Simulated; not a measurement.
# Ta2O5: where the electrons are, part 3 of 3

For Ta2O5 at its listed geometry, this session asks how the density differs from that of free atoms, which states sit where, where a hole goes, where an added electron goes, how the density follows a moved atom, how expansion changes the bonding charge and how the functional moves the density.

DFT LDA, scalar-relativistic, plane waves, PAW. Earlier steps stand in the parts before.

**8. The cell at 106 % of its volume**

Fractional coordinates and the k mesh are kept.

Input file input.yaml:

```yaml
crystal:
  lattice:
    - [5.4074676623, 0.0, 0.0]
    - [0.0, 5.4074676623, 0.0]
    - [-2.7037338312, -2.7037338312, 4.8875395546]
  atoms:
    - { symbol: Ta, position: [0.198089, 0.198089, 0.396178] }
    - { symbol: Ta, position: [0.801911, 0.801911, 0.603822] }
    - { symbol: O, position: [0.0, 0.0, 0.0] }
    - { symbol: O, position: [0.0, 0.5, 0.5] }
    - { symbol: O, position: [0.5, 0.0, 0.5] }
    - { symbol: O, position: [0.0, 0.0, 0.5] }
    - { symbol: O, position: [0.5, 0.5, 0.5] }
basis:
  ecutwfc: 500
  fft_grid_basis: typed
kpoints:
  mp_grid: { grid: [6, 6, 6] }
hamiltonian:
  xc: lda
  pseudopotentials: { kind: paw }
scf:
  occupations: { method: gaussian, width: 0.05 }
output:
  forces: true
  stress: true
  eigenvalues: true
  bader: true
  write_density: true
  volumetric_format: npy
  elf: true
```

Started as:

```
$ dft run input.yaml --threads 2 --pin off --max-ram 4096MiB --backend cpu --events-out ev --progress --plain --runs-dir out
```

What it wrote:

```text
Warning: RAYON_NUM_THREADS=2 ignored (pool sized by the plan → 2); use --threads N
Engine: dft, x86_64-unknown-linux-gnu
Pseudopotentials: kind: paw
Pseudopotential: Ta, paw, valence charge 13, recommended cutoff 420 eV (normal), Ta.paw
Pseudopotential: O, paw, valence charge 6, recommended cutoff 420 eV (normal), O.paw
Functional definition: SPW92
  exchange = slater_x
  correlation = pw_c
Crystal: 7 atoms, lattice volume = 142.915 Å³
Basis set: ecut = 500 eV, 3601 PW (Γ)
Bands: 35, of which v1, the nominal top of the filled ones, is band 28 counted from 1 (27 counted from 0)
Symmetry: 16 space group operations
Space group: I4/mmm (ITA 139), of the structure as read, at distance tolerance 5.2e-5 Å
k-points: 30 of 216
Non-local potential: Ta, projectors of the file, l = 0: 3, l = 1: 2, l = 2: 2, l = 3: 1
Non-local potential: O, projectors of the file, l = 0: 2, l = 1: 2, l = 2: 1
PAW form: soft (Blöchl's): semilocal exchange-correlation on the pseudo side does not see the compensation charge
PAW frozen core: Ta, regenerated for the run's functional, and the local potential with it (the file was generated under x = pbe(κ = 0.804, μ = 0.2195149727645171), c = pbe(β = 0.06672455060314922))
PAW frozen core: O, regenerated for the run's functional, and the local potential with it (the file was generated under x = pbe(κ = 0.804, μ = 0.2195149727645171), c = pbe(β = 0.06672455060314922))
PAW one-centre angular grid: Ta, 590 points (default); XC on 64 Gauss nodes
PAW one-centre angular grid: O, 110 points (default); XC on 64 Gauss nodes
Initial density: superposition of atomic densities (neutral atoms: chi_scale 0, normalization atom), corrected by the library's trained network
Initial wavefunctions: pseudopotential atomic-orbital guess
Functional: x = slater, c = lda
SCF iter   1: F=—  HF=-22147.086627 eV  |F-HF|=—  |Δ(HF+E_count)|=         —  Δρ=1.81e-2  dr2=4.65e-1  ethr=1.77e-3  ⟨swp⟩=5.8  Hψ=4397  notcnv=0
preconditioner: auto → Resta (q_TF=auto, 2.334 Å⁻¹)  ε∞=4.6  [insulator: Δε(μ)=1.106 eV  Ē_g=10.319 eV  σ=0.050 eV  W_gap=1.00  n_scr=34 (ndim 8)  ℏωp=19.6 eV  f_vac=0.325  D(μ)=0.00/eV (n_scr^D=0)  ε∞_Penn≈4.6]
SCF iter   2: F=—  HF=-22147.009712 eV  |F-HF|=—  |Δ(HF+E_count)|=   7.69e-2  Δρ=8.71e-3  dr2=7.07e-2  ethr=8.30e-4  ⟨swp⟩=2.0  Hψ=1912  notcnv=0  defer=73
SCF iter   3: F=—  HF=-22146.993350 eV  |F-HF|=—  |Δ(HF+E_count)|=   1.64e-2  Δρ=2.39e-3  dr2=3.82e-3  ethr=1.26e-4  ⟨swp⟩=2.0  Hψ=1566  notcnv=0  defer=73
SCF iter   4: F=—  HF=-22146.993240 eV  |F-HF|=—  |Δ(HF+E_count)|=   1.10e-4  Δρ=4.72e-4  dr2=4.13e-4  ethr=6.82e-6  ⟨swp⟩=2.6  Hψ=1790  notcnv=0  defer=73
SCF iter   5: F=—  HF=-22146.993306 eV  |F-HF|=—  |Δ(HF+E_count)|=   6.59e-5  Δρ=3.07e-4  dr2=1.25e-4  ethr=7.37e-7  ⟨swp⟩=2.0  Hψ=1504  notcnv=0  defer=73
SCF iter   6: F=—  HF=-22146.993335 eV  |F-HF|=—  |Δ(HF+E_count)|=   2.92e-5  Δρ=1.03e-4  dr2=1.90e-5  ethr=2.23e-7  ⟨swp⟩=2.0  Hψ=1561  notcnv=0  defer=73
SCF iter   7: F=—  HF=-22146.993463 eV  |F-HF|=—  |Δ(HF+E_count)|=   1.28e-4  Δρ=2.52e-5  dr2=1.60e-6  ethr=3.39e-8  ⟨swp⟩=2.0  Hψ=1351  notcnv=0  defer=73
SCF iter   8: F=—  HF=-22146.993465 eV  |F-HF|=—  |Δ(HF+E_count)|=   2.12e-6  Δρ=7.26e-6  dr2=1.05e-7  ethr=2.85e-9  ⟨swp⟩=2.0  Hψ=1347  notcnv=0  defer=73
SCF iter   9: F=-22146.993465 eV  HF=-22146.993465 eV  |F-HF|=4.21e-9  |Δ(HF+E_count)|=   6.96e-8  Δρ=1.58e-6  dr2=7.02e-9  ethr=1.79e-10  ⟨swp⟩=9.5  Hψ=4039  notcnv=0
SCF 1 converged in 9 iterations: F = -22146.993465 eV  dr2 = 7.02e-9
SCF converged after 9 iterations
Free energy (F): -22146.993465 eV
Harris-Foulkes:  -22146.993465 eV  (|F-HF|=4.21e-9)
Internal energy: -22146.993465 eV  (E = F + TS)
E sigma→0 (E₀):  -22146.993465 eV
Fermi energy:    3.892629 eV
--- Per-component energies (eV) ---
  E_band       = -792.174167
  E_kinetic    = 1576.530990
  E_local      = -5806.954061  (includes V_loc(G=0)·N_el)
  E_nonlocal   = 289.207361
  E_hartree    = 2213.650562
  E_xc         = -784.819551
  E_vxc        = -859.555719  (∫ρ·V_xc dr)
  E_paw        = -17032.220580  (= ΣΔE_a)
  E_vpaw       = -418.706568  (= ΣTr[D̂ρ^β])
  E_aug_tail   = 0.005230  (compensation charges beyond the density's cutoff)
  E_ewald      = -2603.395830
  E_core_change = 1.002413  (= ΣΔE_core)
  E_smearing   = -0.000000  (= −TS)
  E_closure    = 0.000000  (closes the sum)
  Σ components = -22146.993465   (vs F -22146.993465, Δ=0.00e0)
--- Forces (eV/Å), atoms counted from 1 ---
  atom   1  Ta     0.00000000     0.00000000    -0.11434141
  atom   2  Ta    -0.00000000    -0.00000000     0.11434141
  atom   3  O      0.00000000     0.00000000     0.00000000
  atom   4  O      0.00000000    -0.00000000     0.00000000
  atom   5  O     -0.00000000    -0.00000000     0.00000000
  atom   6  O     -0.00000000     0.00000000     0.00000000
  atom   7  O      0.00000000     0.00000000     0.00000000
  max |Σ_I F_I| component: 2.78e-17 eV/Å
--- Stress (GPa, compression-positive) ---
      -16.178037       0.000000      -0.000000
        0.000000     -16.178037      -0.000000
       -0.000000      -0.000000     -10.919998
  P = ⅓ Tr σ = -14.4254 GPa (-144.254 kbar)
--- Band table (eV; the first three rows and the last of 30) ---
  k-point 0: bands = ["-65.4818", "-65.4808", "-32.1953", "-32.1260", "-31.9566", "-31.9566", "-31.8827", "-31.8827", "-14.9010", "-14.2728", "-13.7481", "-13.0258", "-13.0258", "-2.9098", "-2.8128", "-2.7485", "-1.7672", "-1.6956", "-1.6956", "0.0531", "0.0531", "0.1594", "1.3246", "1.3246", "1.8231", "2.0830", "2.0830", "3.1581", "4.6245", "4.8317", "4.8317", "5.4760", "7.1985", "8.6006", "8.6252"]
  k-point 1: bands = ["-65.4817", "-65.4808", "-32.1942", "-32.1271", "-31.9573", "-31.9573", "-31.8820", "-31.8820", "-14.8761", "-14.2989", "-13.7476", "-13.0263", "-13.0263", "-2.8938", "-2.8153", "-2.7587", "-1.7736", "-1.5945", "-1.5945", "-0.0512", "-0.0512", "0.0637", "1.2011", "1.2011", "1.8129", "2.0621", "2.0621", "3.1579", "4.6479", "5.1739", "5.1739", "5.8130", "7.4097", "8.6041", "8.6242"]
  k-point 2: bands = ["-65.4816", "-65.4810", "-32.1921", "-32.1294", "-31.9587", "-31.9587", "-31.8806", "-31.8806", "-14.8182", "-14.3591", "-13.7467", "-13.0274", "-13.0274", "-2.8557", "-2.8202", "-2.7771", "-1.7863", "-1.3086", "-1.3086", "-0.3768", "-0.3768", "-0.1294", "1.0196", "1.0196", "1.7929", "2.0424", "2.0424", "3.1575", "4.6951", "5.9382", "5.9382", "6.6690", "7.8848", "8.1508", "8.1508"]
  k-point 29: bands = ["-65.4814", "-65.4811", "-32.1931", "-32.1282", "-31.9629", "-31.9616", "-31.8784", "-31.8770", "-14.8204", "-14.0505", "-14.0077", "-13.0674", "-13.0663", "-2.8726", "-2.8347", "-2.7680", "-1.5705", "-1.2500", "-0.2074", "0.1865", "0.1977", "0.2240", "0.7431", "0.8940", "1.0288", "1.1482", "1.1594", "1.1834", "5.2277", "6.0032", "6.7773", "7.3403", "7.4039", "8.0317", "8.1328"]
--- Bader charges: 7 sites ---
  site symbol  charge [e]  shift [e]
     0     Ta      2.8370     0.0060
     1     Ta      2.8371     0.0060
     2      O     -1.1282     0.0031
     3      O     -1.1365     0.0022
     4      O     -1.1365     0.0022
     5      O     -1.1365     0.0022
     6      O     -1.1365     0.0022
  estimated error of the sums over rays = 4.7e-4 e
```

Run time: 31 s. Hardware: 2 threads of Intel Xeon 6975P-C (Granite Rapids), shared host; peak memory 0.53 GiB.

Deformation density at this volume.

Deformation density in a lattice plane of the grid's cell (edges 5.41 and 5.41 Å, at 0.500 of the third edge), which holds O.

Ten even steps from '0' (-157.84 × 10⁻³ e/Å³) to '9' (217.63 × 10⁻³ e/Å³):
```
798654445689769863236896
876544344567899842024899
665444344456676420002467
444443334444443102420134
343333333334331015851013
444443334444443102420134
665444344456676420002467
876544344567899842024899
798654445689769863236896
468764346786468764346786
769863236896798654445689
899842024899876544344567
676420002467665444344456
443102420134444443334444
331015851013343333333334
443102420134444443334444
676420002467665444344456
899842024899876544344567
769863236896798654445689
468764346786468764346786
```
Columns run along the first of these edges and rows up along the second, over one cell in 24 and 20 even steps from the bottom left corner. Atoms in the plane (fractional): O at (1.00, 0.50), O at (0.50, 1.00), O at (1.00, 1.00), O at (0.50, 0.50).

O–Ta (1.94 Å): Δρ is +0.05 e/Å³ at the midpoint. O–Ta (1.98 Å): Δρ is +0.06 e/Å³ at the midpoint. Outside the cores the largest gain is 0.26 e/Å³, at the edge of the O core regions, and the largest loss 0.13 e/Å³, at the edge of the Ta core regions. The rearranged charge, half the integral of |Δρ|, is about 0.33 e an atom. Bader charges: Ta +2.84 and O −1.13 e.

> Does the calculation give a gap?

It is gapped, with a Kohn–Sham gap of 1.5 eV on the k-point mesh.

**9. The same cell with r2SCAN**

Input file input.yaml:

```yaml
crystal:
  lattice:
    - [5.303452, 0.0, 0.0]
    - [0.0, 5.303452, 0.0]
    - [-2.651726, -2.651726, 4.793525]
  atoms:
    - { symbol: Ta, position: [0.198089, 0.198089, 0.396178] }
    - { symbol: Ta, position: [0.801911, 0.801911, 0.603822] }
    - { symbol: O, position: [0.0, 0.0, 0.0] }
    - { symbol: O, position: [0.0, 0.5, 0.5] }
    - { symbol: O, position: [0.5, 0.0, 0.5] }
    - { symbol: O, position: [0.0, 0.0, 0.5] }
    - { symbol: O, position: [0.5, 0.5, 0.5] }
basis:
  ecutwfc: 500
  fft_grid_basis: typed
kpoints:
  mp_grid: { grid: [6, 6, 6] }
hamiltonian:
  xc: r2scan
  pseudopotentials: { kind: paw }
scf:
  occupations: { method: gaussian, width: 0.05 }
output:
  forces: true
  stress: true
  eigenvalues: true
  bader: true
  write_density: true
  volumetric_format: npy
```

Started as:

```
$ dft run input.yaml --threads 2 --pin off --max-ram 4096MiB --backend cpu --events-out ev --progress --plain --runs-dir out
```

What it wrote:

```text
Warning: RAYON_NUM_THREADS=2 ignored (pool sized by the plan → 2); use --threads N
Engine: dft, x86_64-unknown-linux-gnu
Pseudopotentials: kind: paw
Pseudopotential: Ta, paw, valence charge 13, recommended cutoff 500 eV (meta_gga), Ta.paw
Pseudopotential: O, paw, valence charge 6, recommended cutoff 500 eV (meta_gga), O.paw
Functional definition: r2SCAN
  parameter k0 = 0.174
  parameter k1 = 0.065
  parameter a1 = 4.9479
  exchange = r2scan_x(k0 = k0, k1 = k1, a1 = a1)
  correlation = r2scan_c
Crystal: 7 atoms, lattice volume = 134.826 Å³
Basis set: ecut = 500 eV, 3417 PW (Γ), exchange–correlation on 160×160×180 points (64 copies of the dense FFT grid, shifted against one another)
Bands: 35, of which v1, the nominal top of the filled ones, is band 28 counted from 1 (27 counted from 0)
Symmetry: 16 space group operations
Space group: I4/mmm (ITA 139), of the structure as read, at distance tolerance 5.1e-5 Å
k-points: 30 of 216
Non-local potential: Ta, projectors of the file, l = 0: 3, l = 1: 2, l = 2: 2, l = 3: 1
Non-local potential: O, projectors of the file, l = 0: 2, l = 1: 2, l = 2: 1
PAW form: soft (Blöchl's): semilocal exchange-correlation on the pseudo side does not see the compensation charge
PAW frozen core: Ta, regenerated for the run's functional (the file was generated under x = pbe(κ = 0.804, μ = 0.2195149727645171), c = pbe(β = 0.06672455060314922))
PAW frozen core: O, regenerated for the run's functional (the file was generated under x = pbe(κ = 0.804, μ = 0.2195149727645171), c = pbe(β = 0.06672455060314922))
PAW one-centre angular grid: Ta, 590 points (default); XC on 160 Gauss nodes
PAW one-centre angular grid: O, 302 points (default); XC on 160 Gauss nodes
Initial density: superposition of atomic densities (neutral atoms: chi_scale 0, normalization atom), corrected by the library's trained network
Initial wavefunctions: pseudopotential atomic-orbital guess
Functional: x = r2scan, c = r2scan; τ floored in thin density (d = 2e-4 eV/Å³)
SCF iter   1: F=—  HF=-22738.817317 eV  |F-HF|=—  |Δ(HF+E_count)|=         —  Δρ=9.48e-3  dr2=1.28e-1  dr2_τ=4.44e-1  ethr=1.77e-3  ⟨swp⟩=5.9  Hψ=4299  notcnv=0
preconditioner: auto → Resta (q_TF=auto, 2.357 Å⁻¹)  ε∞=3.8  [insulator: Δε(μ)=2.312 eV  Ē_g=12.008 eV  σ=0.050 eV  W_gap=1.00  n_scr=30 (ndim 8)  ℏωp=20.2 eV  f_vac=0.315  D(μ)=0.00/eV (n_scr^D=0)  ε∞_Penn≈3.8]
SCF iter   2: F=—  HF=-22738.890447 eV  |F-HF|=—  |Δ(HF+E_count)|=   7.31e-2  Δρ=5.24e-3  dr2=1.28e-2  dr2_τ=7.71e-3  ethr=2.28e-4  ⟨swp⟩=2.2  Hψ=2035  notcnv=0  defer=72
SCF iter   3: F=—  HF=-22738.893146 eV  |F-HF|=—  |Δ(HF+E_count)|=   2.70e-3  Δρ=2.41e-3  dr2=4.65e-3  dr2_τ=4.59e-4  ethr=2.28e-5  ⟨swp⟩=2.6  Hψ=1594  notcnv=0  defer=42
automatic band count: iteration 3 solves 34 bands in place of 35: the levels show a gap, and the empty bands left out lie too high to hold charge; the band table lists the bands solved (type scf.n_extra_bands for more)
SCF iter   4: F=—  HF=-22738.894203 eV  |F-HF|=—  |Δ(HF+E_count)|=   1.06e-3  Δρ=2.92e-4  dr2=1.64e-4  dr2_τ=9.05e-6  ethr=8.30e-6  ⟨swp⟩=2.0  Hψ=1551  notcnv=0  defer=42
SCF iter   5: F=—  HF=-22738.894403 eV  |F-HF|=—  |Δ(HF+E_count)|=   1.99e-4  Δρ=1.82e-4  dr2=5.42e-5  dr2_τ=4.24e-6  ethr=2.93e-7  ⟨swp⟩=2.0  Hψ=1506  notcnv=0  defer=42
SCF iter   6: F=—  HF=-22738.894539 eV  |F-HF|=—  |Δ(HF+E_count)|=   1.37e-4  Δρ=1.10e-4  dr2=1.69e-5  dr2_τ=1.75e-6  ethr=9.68e-8  ⟨swp⟩=2.0  Hψ=1519  notcnv=0  defer=42
SCF iter   7: F=—  HF=-22738.894543 eV  |F-HF|=—  |Δ(HF+E_count)|=   3.78e-6  Δρ=2.70e-5  dr2=1.34e-6  dr2_τ=7.46e-8  ethr=3.02e-8  ⟨swp⟩=2.0  Hψ=1557  notcnv=0  defer=42
SCF iter   8: F=-22738.894544 eV  HF=-22738.894544 eV  |F-HF|=9.76e-8  |Δ(HF+E_count)|=   1.01e-6  Δρ=6.00e-6  dr2=5.91e-8  dr2_τ=4.05e-9  ethr=1.79e-10  ⟨swp⟩=8.3  Hψ=5002  notcnv=0
SCF 1 converged in 8 iterations: F = -22738.894544 eV  dr2 = 5.91e-8
SCF converged after 8 iterations
Free energy (F): -22738.894544 eV
Harris-Foulkes:  -22738.894544 eV  (|F-HF|=9.76e-8)
Internal energy: -22738.894544 eV  (E = F + TS)
E sigma→0 (E₀):  -22738.894544 eV
Fermi energy:    4.827041 eV
--- Per-component energies (eV) ---
  E_band       = -797.275693
  E_kinetic    = 1601.081699
  E_local      = -5737.245260  (includes V_loc(G=0)·N_el)
  E_nonlocal   = 266.424181
  E_hartree    = 2203.496715
  E_xc         = -770.127639
  E_vxc        = -965.334414  (∫ρ·V_xc dr)
  E_paw        = -17646.401377  (= ΣΔE_a)
  E_vpaw       = -426.303431  (= ΣTr[D̂ρ^β])
  E_aug_tail   = 0.005172  (compensation charges beyond the density's cutoff)
  E_vtau       = 57.113088  (kinetic-family band-sum trace: ∫τ·v_τ [+ j·A + Jᵃ·Aᵃ] dr)
  E_ewald      = -2654.455770
  E_core_change = -1.672265  (= ΣΔE_core)
  E_smearing   = -0.000000  (= −TS)
  E_closure    = -0.000000  (closes the sum)
  Σ components = -22738.894544   (vs F -22738.894544, Δ=0.00e0)
--- Forces (eV/Å), atoms counted from 1 ---
  atom   1  Ta     0.00000000     0.00000000    -0.04610718
  atom   2  Ta     0.00000000     0.00000000     0.04610718
  atom   3  O     -0.00000000     0.00000000     0.00000000
  atom   4  O      0.00000000    -0.00000000     0.00000000
  atom   5  O      0.00000000    -0.00000000     0.00000000
  atom   6  O      0.00000000    -0.00000000    -0.00000000
  atom   7  O      0.00000000    -0.00000000     0.00000000
  max |Σ_I F_I| component: 1.27e-28 eV/Å
--- Stress (GPa, compression-positive) ---
       -4.879987      -0.000000       0.000000
       -0.000000      -4.879987       0.000000
        0.000000       0.000000      -3.032072
  P = ⅓ Tr σ = -4.2640 GPa (-42.640 kbar)
--- Band table (eV; the first three rows and the last of 30) ---
  k-point 0: bands = ["-66.4854", "-66.4836", "-32.6188", "-32.5111", "-32.3640", "-32.3640", "-32.2498", "-32.2498", "-15.8587", "-15.1940", "-14.7126", "-13.8046", "-13.8046", "-2.6407", "-2.5290", "-2.3795", "-1.4886", "-1.4180", "-1.4180", "0.5437", "0.5437", "0.5894", "1.7827", "1.7827", "2.3224", "2.6076", "2.6076", "3.7672", "5.8852", "6.1197", "6.1197", "6.7149", "8.4873", "10.1979"]
  k-point 1: bands = ["-66.4853", "-66.4837", "-32.6170", "-32.5130", "-32.3649", "-32.3649", "-32.2488", "-32.2488", "-15.8324", "-15.2208", "-14.7122", "-13.8052", "-13.8052", "-2.6433", "-2.5169", "-2.3861", "-1.4952", "-1.3053", "-1.3053", "0.4178", "0.4178", "0.4862", "1.6766", "1.6766", "2.3112", "2.5854", "2.5854", "3.7669", "5.9132", "6.4773", "6.4773", "7.0995", "8.6978", "10.1861"]
  k-point 2: bands = ["-66.4851", "-66.4839", "-32.6132", "-32.5171", "-32.3668", "-32.3668", "-32.2469", "-32.2469", "-15.7717", "-15.2829", "-14.7113", "-13.8064", "-13.8064", "-2.6484", "-2.4806", "-2.4032", "-1.5082", "-0.9837", "-0.9837", "0.0335", "0.0335", "0.2784", "1.5239", "1.5239", "2.2892", "2.5626", "2.5626", "3.7665", "5.9697", "7.2947", "7.2947", "8.1023", "9.1316", "9.7650"]
  k-point 29: bands = ["-66.4848", "-66.4842", "-32.6149", "-32.5151", "-32.3727", "-32.3708", "-32.2438", "-32.2419", "-15.7759", "-14.9920", "-14.9469", "-13.8467", "-13.8454", "-2.5548", "-2.5492", "-2.4668", "-1.2856", "-0.9344", "0.2319", "0.6364", "0.6473", "0.7361", "1.1997", "1.3587", "1.5557", "1.6118", "1.6129", "1.6558", "6.5317", "7.3606", "8.1975", "8.7718", "8.8476", "9.4723"]
--- Bader charges: 7 sites ---
  site symbol  charge [e]  shift [e]
     0     Ta      3.0274     0.0075
     1     Ta      3.0274     0.0075
     2      O     -1.2006     0.0037
     3      O     -1.2136     0.0028
     4      O     -1.2136     0.0028
     5      O     -1.2136     0.0028
     6      O     -1.2136     0.0028
  estimated error of the sums over rays = 4.9e-4 e
```

Run time: 32 s. Hardware: 2 threads of Intel Xeon 6975P-C (Granite Rapids), shared host; peak memory 0.8 GiB.

Density with r2SCAN less that of the base run, valid outside the PAW spheres.

The difference in a lattice plane of the grid's cell (edges 5.30 and 5.30 Å, at 0.500 of the third edge), which holds O.

Values in 10⁻³ e/Å³, 12 rows by 12 columns:
```
 29.08  36.68   2.75  -5.29   2.75  36.68  29.08  27.34 -10.17 -24.30 -10.17  27.34
  5.51   2.75  -1.24  -2.34  -1.24   2.75   5.51 -10.17 -11.72   5.10 -11.72 -10.17
-11.05  -5.29  -2.34  -1.41  -2.34  -5.29 -11.05 -24.30   5.10  40.44   5.10 -24.30
  5.51   2.75  -1.24  -2.34  -1.24   2.75   5.51 -10.17 -11.72   5.10 -11.72 -10.17
 29.08  36.68   2.75  -5.29   2.75  36.68  29.08  27.34 -10.17 -24.30 -10.17  27.34
-65.31  29.08   5.51 -11.05   5.51  29.08 -65.31  29.08   5.51 -11.05   5.51  29.08
 29.08  27.34 -10.17 -24.30 -10.17  27.34  29.08  36.68   2.75  -5.29   2.75  36.68
  5.51 -10.17 -11.72   5.10 -11.72 -10.17   5.51   2.75  -1.24  -2.34  -1.24   2.75
-11.05 -24.30   5.10  40.44   5.10 -24.30 -11.05  -5.29  -2.34  -1.41  -2.34  -5.29
  5.51 -10.17 -11.72   5.10 -11.72 -10.17   5.51   2.75  -1.24  -2.34  -1.24   2.75
 29.08  27.34 -10.17 -24.30 -10.17  27.34  29.08  36.68   2.75  -5.29   2.75  36.68
-65.31  29.08   5.51 -11.05   5.51  29.08 -65.31  29.08   5.51 -11.05   5.51  29.08
```
Columns run along the first of these edges and rows up along the second, over one cell in 12 and 12 even steps from the bottom left corner. Atoms in the plane (fractional): O at (1.00, 0.50), O at (0.50, 1.00), O at (1.00, 1.00), O at (0.50, 0.50).

> What differs between the two levels of theory?

- r2SCAN has more density at the edge of the O core regions (up to 0.04 e/Å³) and less at the edge of the Ta core regions (by 0.02 e/Å³).
- Bader charges are Ta +2.85 and O −1.14 e with LDA and Ta +3.03 and O −1.21 e with r2SCAN.
- The gap on the mesh is 1.56 eV with LDA and 2.12 eV with r2SCAN.

**10. Results**

This closing draws on all 3 parts.

```
                         quantity                                                       value
                  gap on the mesh                                                     1.56 eV
                         pressure                                                    -7.2 GPa
                    Bader charges                                Ta +2.85, O -1.14 to -1.13 e
      the top of the valence band                                            O 2p (over 95 %)
the bottom of the conduction band                                                Ta 5d (90 %)
stiffness against the shift of O7                                                  14.9 eV/Å²
                  at 106 % volume  -14.4 GPa, gap 1.47 eV, Bader Ta +2.84, O -1.14 to -1.13 e
                      with r2SCAN                    gap 2.12 eV, -4.3 GPa, 32 s against 31 s
```

**Reading.** O–Ta (1.90 Å): Δρ is +0.05 e/Å³ at the midpoint. O–Ta (1.94 Å): Δρ is +0.07 e/Å³ at the midpoint. In space (atomic cells sized by Bader volumes, not orbital character) the change of density that the hole brings, screening included, divides as O about 85 % and Ta about 15 %; this need not match the band edge's orbital character. In space (atomic cells sized by Bader volumes, not orbital character) the change of density that the added electron brings, screening included, divides as O about 70 % and Ta about 30 %; this need not match the band edge's orbital character. O–Ta goes from 1.90 to 1.94 Å with the volume, and the deformation density at its midpoint stays at +0.05 e/Å³. r2SCAN has more density at the edge of the O core regions (up to 0.04 e/Å³) and less at the edge of the Ta core regions (by 0.02 e/Å³). Spin-orbit coupling is left out, which matters for the bands of Ta.

The gaps are Kohn-Sham values of a semilocal functional, not quasiparticle or optical gaps. Such gaps usually fall short of the measured ones.
